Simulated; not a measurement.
# Si: a line through an energy map, part 2 of 2

One line of a two-coordinate grid on Si (I4/mmm, No. 139; 4 atoms in the cell): equal normal strain along x, y and z is varied, at amplitude of mode 4 (135 cm⁻¹) = −0.042 Å.

DFT LDA, scalar-relativistic, plane waves, PAW. The steps go on from the part before.

## Step 7: Grid point (−0.042 Å, 0.83 %)

Input file input.yaml:

```yaml
crystal:
  lattice:
    - [-3.3284153208, 3.3284153208, 1.9240924744]
    - [3.3284153208, -3.3284153208, 1.9240924744]
    - [3.3284153208, 3.3284153208, -1.9240924744]
  atoms:
    - { symbol: Si, position: [0.1678406131, 0.1678406131, 0.3576908752] }
    - { symbol: Si, position: [0.8101497379, 0.8101497379, 0.6423091248] }
    - { symbol: Si, position: [0.1898502621, 0.8321593869, 0.0] }
    - { symbol: Si, position: [0.8321593869, 0.1898502621, 0.0] }
basis:
  ecutwfc: 420
kpoints:
  mp_grid: { grid: [10, 10, 10] }
hamiltonian:
  xc: lda
  pseudopotentials: { kind: paw, paw: { folder: soft_1 } }
scf:
  occupations: { method: gaussian, width: 0.03 }
output:
  forces: true
  stress: true
  eigenvalues: true
```

On the command line:

```
$ dft run input.yaml --threads 1 --pin off --max-ram 2048MiB --backend cpu --events-out ev --progress --plain --runs-dir out
```

Standard output:

```text
[... 29 lines left out ...]
SCF 1 converged in 7 iterations: F = -2434.123959 eV  dr2 = 4.52e-10
SCF converged after 7 iterations
Free energy (F): -2434.123959 eV
Harris-Foulkes:  -2434.123959 eV  (|F-HF|=4.55e-12)
Internal energy: -2434.123959 eV  (E = F + TS)
E sigma→0 (E₀):  -2434.123959 eV
Fermi energy:    5.745135 eV
--- Per-component energies (eV) ---
  E_band       = 6.399842
  E_kinetic    = 161.724589
  E_local      = -130.852112  (includes V_loc(G=0)·N_el)
  E_nonlocal   = 95.118425
  E_hartree    = 39.880120
  E_xc         = -223.330878
  E_vxc        = -191.304656  (∫ρ·V_xc dr)
  E_paw        = -1939.750903  (= ΣΔE_a)
  E_vpaw       = -8.046852  (= ΣTr[D̂ρ^β])
  E_aug_tail   = 0.000145  (compensation charges beyond the density's cutoff)
  E_ewald      = -437.250668
  E_core_change = 0.337323  (= ΣΔE_core)
  E_smearing   = -0.000000  (= −TS)
  E_closure    = 0.000000  (closes the sum)
  Σ components = -2434.123959   (vs F -2434.123959, Δ=0.00e0)
--- Forces (eV/Å), atoms counted from 1 ---
  atom   1  Si    -0.03908702    -0.03908702     0.09089005
  atom   2  Si     0.03908702     0.03908702     0.09089005
  atom   3  Si     0.03908702    -0.03908702    -0.09089005
  atom   4  Si    -0.03908702     0.03908702    -0.09089005
  max |Σ_I F_I| component: 7.63e-17 eV/Å
--- Stress (GPa, compression-positive) ---
       -2.099746       0.000000       0.000000
        0.000000      -2.099746      -0.000000
        0.000000      -0.000000      -2.229049
  P = ⅓ Tr σ = -2.1428 GPa (-21.428 kbar)
--- Band table (eV; the first three rows and the last of 102) ---
  k-point 0: bands = ["-6.4203", "-2.2164", "0.0380", "0.0380", "1.8606", "4.1220", "4.1220", "5.0694", "7.0102", "7.1001", "7.1001", "7.8651"]
  k-point 1: bands = ["-6.3654", "-2.4474", "0.0506", "0.0809", "2.1487", "4.0577", "4.1087", "4.7155", "6.8015", "7.1837", "7.4877", "7.7830"]
  k-point 2: bands = ["-6.2028", "-2.9904", "0.1021", "0.2039", "2.7948", "3.9099", "4.0549", "4.0798", "6.3945", "7.5683", "7.6541", "7.6999"]
  k-point 101: bands = ["-4.2275", "-4.2275", "-3.5247", "0.5810", "2.6805", "5.3206", "5.6136", "5.6136", "5.9530", "8.6007", "9.0404", "9.5873"]
```

Wall time 23 s (1 thread of Arm Neoverse N1, shared host); peak memory 0.38 GiB.

Energy on the map's scale: 21 meV.

## Step 8: Point (−0.042 Å, 1.67 %)

Changes to input.yaml since step 7:

```diff
@@ -2,5 +2,5 @@
   lattice:
-    - [-3.3284153208, 3.3284153208, 1.9240924744]
-    - [3.3284153208, -3.3284153208, 1.9240924744]
-    - [3.3284153208, 3.3284153208, -1.9240924744]
+    - [-3.3561438626, 3.3561438626, 1.9401218077]
+    - [3.3561438626, -3.3561438626, 1.9401218077]
+    - [3.3561438626, 3.3561438626, -1.9401218077]
   atoms:
```

On the command line:

```
$ dft run input.yaml --threads 1 --pin off --max-ram 2048MiB --backend cpu --events-out ev --progress --plain --runs-dir out
```

Standard output:

```text
Warning: <dir> the record states the generating functional pbe (its physics header spells it `PBE`), which answers neither for hamiltonian.xc's functional nor for the lda family's — results may be inconsistent (PPs are generated against a specific XC)
Warning: RAYON_NUM_THREADS=1 ignored (pool sized by the plan → 1); use --threads N
[... 6 set-up lines as earlier in the session ...]
Crystal: 4 atoms, lattice volume = 87.412 Å³
Basis set: ecut = 420 eV, 1703 PW (Γ)
Bands: 12, of which v1, the nominal top of the filled ones, is band 8 counted from 1 (7 counted from 0)
[... 1 set-up line as earlier in the session ...]
Space group: I-42m (ITA 121), of the structure as read, at distance tolerance 4.4e-5 Å
k-points: 102 of 1000 (time reversal used)
[... 7 set-up lines as earlier in the session ...]
SCF iter   1: F=—  HF=-2434.624083 eV  |F-HF|=—  |Δ(HF+E_count)|=         —  Δρ=4.30e-2  dr2=1.70e0  ethr=3.10e-3  ⟨swp⟩=7.5  Hψ=9936  notcnv=0
preconditioner: auto → none  [insulator: Δε(μ)=0.660 eV  Ē_g=7.775 eV  σ=0.030 eV  W_gap=1.00  n_scr=16 (ndim 8)  ℏωp=15.9 eV  f_vac=0.000  D(μ)=0.00/eV (n_scr^D=0)  ε∞_Penn≈5.2]
SCF iter   2: F=—  HF=-2434.141907 eV  |F-HF|=—  |Δ(HF+E_count)|=   4.82e-1  Δρ=1.76e-2  dr2=2.22e-1  ethr=3.10e-3  ⟨swp⟩=3.3  Hψ=3274  notcnv=0
SCF iter   3: F=—  HF=-2434.086266 eV  |F-HF|=—  |Δ(HF+E_count)|=   5.56e-2  Δρ=3.12e-3  dr2=1.32e-2  ethr=1.39e-3  ⟨swp⟩=3.0  Hψ=2319  notcnv=0
SCF iter   4: F=—  HF=-2434.082370 eV  |F-HF|=—  |Δ(HF+E_count)|=   3.90e-3  Δρ=7.13e-4  dr2=4.17e-4  ethr=8.24e-5  ⟨swp⟩=2.5  Hψ=2285  notcnv=0  defer=1
SCF iter   5: F=—  HF=-2434.082303 eV  |F-HF|=—  |Δ(HF+E_count)|=   6.70e-5  Δρ=6.40e-5  dr2=2.10e-6  ethr=2.61e-6  ⟨swp⟩=2.7  Hψ=2128  notcnv=0
SCF iter   6: F=—  HF=-2434.082305 eV  |F-HF|=—  |Δ(HF+E_count)|=   2.52e-6  Δρ=7.98e-6  dr2=3.90e-8  ethr=6.25e-10  ⟨swp⟩=7.1  Hψ=7250  notcnv=0
SCF iter   7: F=-2434.082305 eV  HF=-2434.082305 eV  |F-HF|=1.46e-11  |Δ(HF+E_count)|=   2.85e-9  Δρ=8.81e-7  dr2=4.03e-10  ethr=2.44e-10  ⟨swp⟩=2.0  Hψ=4576  notcnv=0
SCF 1 converged in 7 iterations: F = -2434.082305 eV  dr2 = 4.03e-10
SCF converged after 7 iterations
Free energy (F): -2434.082305 eV
Harris-Foulkes:  -2434.082305 eV  (|F-HF|=1.46e-11)
Internal energy: -2434.082305 eV  (E = F + TS)
E sigma→0 (E₀):  -2434.082305 eV
Fermi energy:    5.523196 eV
--- Per-component energies (eV) ---
  E_band       = 3.604695
  E_kinetic    = 160.166198
  E_local      = -133.831947  (includes V_loc(G=0)·N_el)
  E_nonlocal   = 94.539154
  E_hartree    = 40.496472
  E_xc         = -222.586000
  E_vxc        = -190.366923  (∫ρ·V_xc dr)
  E_paw        = -1939.565557  (= ΣΔE_a)
  E_vpaw       = -7.894938  (= ΣTr[D̂ρ^β])
  E_aug_tail   = 0.000144  (compensation charges beyond the density's cutoff)
  E_ewald      = -433.638093
  E_core_change = 0.337323  (= ΣΔE_core)
  E_smearing   = -0.000000  (= −TS)
  E_closure    = 0.000000  (closes the sum)
  Σ components = -2434.082305   (vs F -2434.082305, Δ=0.00e0)
--- Forces (eV/Å), atoms counted from 1 ---
  atom   1  Si    -0.06131802    -0.06131802     0.09945360
  atom   2  Si     0.06131802     0.06131802     0.09945360
  atom   3  Si     0.06131802    -0.06131802    -0.09945360
  atom   4  Si    -0.06131802     0.06131802    -0.09945360
  max |Σ_I F_I| component: 3.47e-17 eV/Å
--- Stress (GPa, compression-positive) ---
       -3.944132       0.000000       0.000000
       -0.000000      -3.944132      -0.000000
        0.000000      -0.000000      -4.188101
  P = ⅓ Tr σ = -4.0255 GPa (-40.255 kbar)
--- Band table (eV; the first three rows and the last of 102) ---
  k-point 0: bands = ["-6.5000", "-2.4048", "-0.1506", "-0.1506", "1.7097", "3.9006", "3.9006", "4.8404", "6.7875", "6.7875", "6.7877", "7.6172"]
  k-point 1: bands = ["-6.4462", "-2.6270", "-0.1351", "-0.1094", "1.9851", "3.8388", "3.8880", "4.4906", "6.5156", "6.9566", "7.1676", "7.5333"]
  k-point 2: bands = ["-6.2870", "-3.1521", "-0.0813", "0.0085", "2.6094", "3.6963", "3.8423", "3.8614", "6.1306", "7.3249", "7.3845", "7.4570"]
  k-point 101: bands = ["-4.3640", "-4.3640", "-3.6414", "0.4682", "2.4958", "5.0733", "5.3601", "5.3601", "5.7164", "8.0600", "8.7451", "9.3162"]
```

Run time: 22 s. Hardware: 1 thread of Arm Neoverse N1, shared host; peak memory 0.38 GiB.

That is 63 meV from the zero.

## Step 9: Grid point (−0.042 Å, 2.50 %)

Changes to input.yaml since step 8:

```diff
@@ -2,5 +2,5 @@
   lattice:
-    - [-3.3561438626, 3.3561438626, 1.9401218077]
-    - [3.3561438626, -3.3561438626, 1.9401218077]
-    - [3.3561438626, 3.3561438626, -1.9401218077]
+    - [-3.3835423027, 3.3835423027, 1.9559603157]
+    - [3.3835423027, -3.3835423027, 1.9559603157]
+    - [3.3835423027, 3.3835423027, -1.9559603157]
   atoms:
```

On the command line:

```
$ dft run input.yaml --threads 1 --pin off --max-ram 2048MiB --backend cpu --events-out ev --progress --plain --runs-dir out
```

Standard output:

```text
Warning: <dir> the record states the generating functional pbe (its physics header spells it `PBE`), which answers neither for hamiltonian.xc's functional nor for the lda family's — results may be inconsistent (PPs are generated against a specific XC)
Warning: RAYON_NUM_THREADS=1 ignored (pool sized by the plan → 1); use --threads N
[... 6 set-up lines as earlier in the session ...]
Crystal: 4 atoms, lattice volume = 89.570 Å³
Basis set: ecut = 420 eV, 1735 PW (Γ)
Bands: 12, of which v1, the nominal top of the filled ones, is band 8 counted from 1 (7 counted from 0)
[... 1 set-up line as earlier in the session ...]
Space group: I-42m (ITA 121), of the structure as read, at distance tolerance 4.5e-5 Å
k-points: 102 of 1000 (time reversal used)
[... 7 set-up lines as earlier in the session ...]
SCF iter   1: F=—  HF=-2434.525322 eV  |F-HF|=—  |Δ(HF+E_count)|=         —  Δρ=4.16e-2  dr2=1.62e0  ethr=3.10e-3  ⟨swp⟩=7.4  Hψ=9890  notcnv=0
preconditioner: auto → none  [insulator: Δε(μ)=0.640 eV  Ē_g=7.678 eV  σ=0.030 eV  W_gap=1.00  n_scr=16 (ndim 8)  ℏωp=15.7 eV  f_vac=0.000  D(μ)=0.00/eV (n_scr^D=0)  ε∞_Penn≈5.2]
SCF iter   2: F=—  HF=-2434.073909 eV  |F-HF|=—  |Δ(HF+E_count)|=   4.51e-1  Δρ=1.72e-2  dr2=2.17e-1  ethr=3.10e-3  ⟨swp⟩=3.3  Hψ=3246  notcnv=0
SCF iter   3: F=—  HF=-2434.020623 eV  |F-HF|=—  |Δ(HF+E_count)|=   5.33e-2  Δρ=3.01e-3  dr2=1.29e-2  ethr=1.36e-3  ⟨swp⟩=3.0  Hψ=2287  notcnv=0
SCF iter   4: F=—  HF=-2434.016797 eV  |F-HF|=—  |Δ(HF+E_count)|=   3.83e-3  Δρ=6.71e-4  dr2=3.88e-4  ethr=8.06e-5  ⟨swp⟩=2.4  Hψ=2289  notcnv=0
SCF iter   5: F=—  HF=-2434.016735 eV  |F-HF|=—  |Δ(HF+E_count)|=   6.19e-5  Δρ=6.20e-5  dr2=2.00e-6  ethr=2.42e-6  ⟨swp⟩=2.7  Hψ=2091  notcnv=0
SCF iter   6: F=—  HF=-2434.016735 eV  |F-HF|=—  |Δ(HF+E_count)|=   1.88e-7  Δρ=7.63e-6  dr2=3.68e-8  ethr=6.25e-10  ⟨swp⟩=7.1  Hψ=7196  notcnv=0
SCF iter   7: F=-2434.016735 eV  HF=-2434.016735 eV  |F-HF|=1.59e-11  |Δ(HF+E_count)|=   2.00e-9  Δρ=8.16e-7  dr2=3.58e-10  ethr=2.30e-10  ⟨swp⟩=2.0  Hψ=4579  notcnv=0
SCF 1 converged in 7 iterations: F = -2434.016735 eV  dr2 = 3.58e-10
SCF converged after 7 iterations
Free energy (F): -2434.016735 eV
Harris-Foulkes:  -2434.016735 eV  (|F-HF|=1.59e-11)
Internal energy: -2434.016735 eV  (E = F + TS)
E sigma→0 (E₀):  -2434.016735 eV
Fermi energy:    5.277974 eV
--- Per-component energies (eV) ---
  E_band       = 0.923404
  E_kinetic    = 158.681017
  E_local      = -136.762488  (includes V_loc(G=0)·N_el)
  E_nonlocal   = 94.009774
  E_hartree    = 41.104908
  E_xc         = -221.874552
  E_vxc        = -189.468650  (∫ρ·V_xc dr)
  E_paw        = -1939.386177  (= ΣΔE_a)
  E_vpaw       = -7.746262  (= ΣTr[D̂ρ^β])
  E_aug_tail   = 0.000143  (compensation charges beyond the density's cutoff)
  E_ewald      = -430.126682
  E_core_change = 0.337323  (= ΣΔE_core)
  E_smearing   = -0.000000  (= −TS)
  E_closure    = 0.000000  (closes the sum)
  Σ components = -2434.016735   (vs F -2434.016735, Δ=0.00e0)
--- Forces (eV/Å), atoms counted from 1 ---
  atom   1  Si    -0.08176413    -0.08176413     0.10693020
  atom   2  Si     0.08176413     0.08176413     0.10693020
  atom   3  Si     0.08176413    -0.08176413    -0.10693020
  atom   4  Si    -0.08176413     0.08176413    -0.10693020
  max |Σ_I F_I| component: 5.55e-17 eV/Å
--- Stress (GPa, compression-positive) ---
       -5.557106       0.000000       0.000000
       -0.000000      -5.557106      -0.000000
        0.000000      -0.000000      -5.897563
  P = ⅓ Tr σ = -5.6706 GPa (-56.706 kbar)
--- Band table (eV; the first three rows and the last of 102) ---
  k-point 0: bands = ["-6.5761", "-2.5850", "-0.3330", "-0.3330", "1.5651", "3.6890", "3.6890", "4.6210", "6.4859", "6.4859", "6.5735", "7.3794"]
  k-point 1: bands = ["-6.5234", "-2.7991", "-0.3148", "-0.2935", "1.8286", "3.6295", "3.6770", "4.2750", "6.2378", "6.7381", "6.8596", "7.2939"]
  k-point 2: bands = ["-6.3675", "-3.3072", "-0.2585", "-0.1806", "2.4321", "3.4921", "3.6381", "3.6531", "5.8740", "7.0906", "7.1211", "7.2239"]
  k-point 101: bands = ["-4.4947", "-4.4947", "-3.7539", "0.3603", "2.3194", "4.8364", "5.1175", "5.1175", "5.4879", "7.5420", "8.4614", "9.0559"]
```

Wall time 24 s (1 thread of Arm Neoverse N1, shared host); peak memory 0.39 GiB.

On the map this point reads 129 meV.

## Step 10: Results

This closing draws on all 2 parts.

```
equal normal strain along x, y and z (%)  step  energy (meV)  slope (meV per %)  pressure (GPa)  band gap on the k-mesh (eV)  largest force on an atom (eV/Å)
                                   −2.50     3           146               −116             7.9                         0.00                            0.100
                                   −1.67     4            67                −75             4.9                         0.03                            0.078
                                   −0.83     5            21                −35             2.3                         0.11                            0.072
                                    0.00     6             7                  1             0.0                         0.19                            0.084
                                    0.83     7            21                 34            −2.1                         0.27                            0.106
                                    1.67     8            63                 65            −4.0                         0.33                            0.132
                                    2.50     9           129                 93            −5.7                         0.33                            0.157
```

Energies count from the relaxed high-symmetry cell. Slopes come from the forces (and the stress, where the cell changes), not from differences of energies.

In words: The lowest point of the line is at 0.00 %, 7 meV from the zero. Energies and slopes round the minimum, fitted together, put the minimum at −0.017 %, with a curvature of about 42 meV per %². The highest point computed, at −2.50 %, lies 139 meV above the lowest. The gap on the mesh reads zero on part of the line; semilocal functionals close small gaps early. This is one cut through a surface in two coordinates; the map's lowest point lies off it. A rigid map gives upper bounds: relaxing the other coordinates can only lower a point. The gap on the mesh closes on part of the grid.
